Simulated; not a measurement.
**Cs2CdCl3: a trial structure relaxed**

The task: take a trial cell of Cs2CdCl3 to zero force and stress.

Computed with an electronic-structure code (DFT PBE, scalar-relativistic, plane waves, PAW, unless a step's input says otherwise).

### Step 1. The starting structure

The structure is hexagonal, space group P6/mmm (No. 191). The conventional cell has a = 7.472 Å, b = 7.472 Å, c = 4.377 Å, α = 90.00°, β = 90.00°, γ = 120.00°. Cs (site symmetry -6m2) has 6 Cl at 3.07 Å in its first shell of neighbours. Cd (site symmetry 6/mmm) has 6 Cs at 4.31 Å and 12 Cl at 4.33 Å and 2 Cd at 4.38 Å in its first shell of neighbours. 

Structure file:

```
CELL_PARAMETERS angstrom
7.47163 0.00000 0.00000
-3.73581 6.47062 0.00000
0.00000 0.00000 4.37729
ATOMIC_POSITIONS crystal
Cs 0.66667 0.33333 0.50000
Cs 0.33333 0.66667 0.50000
Cd 0.00000 0.00000 0.50000
Cl 0.00000 0.50000 0.00000
Cl 0.50000 0.50000 0.00000
Cl 0.50000 0.00000 0.00000
```

Recipe of the guess: species swapped into a database cell of YB2Rh3 (P6/mmm, No. 191), with Cd on the Y sites, Cs on the B sites and Cl on the Rh sites. Lengths come from tabulated atomic sizes and are only a guess.

### Step 2. Probe: one point on a coarse mesh

Contents of input.yaml:

```yaml
crystal:
  lattice:
    - [7.4716265, 0.0, 0.0]
    - [-3.73581325, 6.47061836, 0.0]
    - [0.0, 0.0, 4.37729068]
  atoms:
    - { symbol: Cs, position: [0.66666667, 0.33333333, 0.5] }
    - { symbol: Cs, position: [0.33333333, 0.66666667, 0.5] }
    - { symbol: Cd, position: [0.0, 0.0, 0.5] }
    - { symbol: Cl, position: [0.0, 0.5, 0.0] }
    - { symbol: Cl, position: [0.5, 0.5, 0.0] }
    - { symbol: Cl, position: [0.5, 0.0, 0.0] }
basis:
  ecutwfc: 420
kpoints:
  mp_grid: { grid: [3, 3, 4] }
hamiltonian:
  xc: pbe
scf:
  occupations: { method: gaussian, width: 0.1 }
  lower_state_search: "off"
output:
  forces: true
  stress: true
  eigenvalues: true
```

On the command line:

```sh
> dft run input.yaml --threads 1 --pin off --max-ram 2560MiB --backend cpu --events-out ev --progress --plain --runs-dir out
```

What it wrote, shortened:

```text
[...]
SCF converged after 8 iterations
Free energy (F): -22839.603049 eV
[...]
E sigma→0 (E₀):  -22839.572287 eV
Entropy (-TS):   -0.061523 eV (-10.254 meV/atom)
Fermi energy:    2.806312 eV
[...]
--- Forces (eV/Å), atoms counted from 1 ---
  atom   1  Cs     0.00000000     0.00000000     0.00000000
  atom   2  Cs     0.00000000    -0.00000000     0.00000000
  atom   3  Cd    -0.00000000    -0.00000000     0.00000000
  atom   4  Cl     0.00000000     0.00000000     0.00000000
  atom   5  Cl    -0.00000000    -0.00000000     0.00000000
  atom   6  Cl    -0.00000000    -0.00000000     0.00000000
[...]
--- Stress (GPa, compression-positive) ---
        5.483216       0.000000       0.000000
       -0.000000       5.483216       0.000000
        0.000000       0.000000       6.808258
  P = ⅓ Tr σ = 5.9249 GPa (59.249 kbar)
--- Band table (eV; the first three rows and the last of 9) ---
[...]
```

It took 5 s on 1 thread of Intel Xeon at 2.80GHz (Skylake/Cascade Lake), shared host; peak memory 0.51 GiB.

From the probe: pressure 5.9 GPa, largest force 0.00 eV/Å, gap on this mesh none (metal). A guess like this is first relaxed loosely on the coarse mesh.

(Continued in part 2 of 4.)
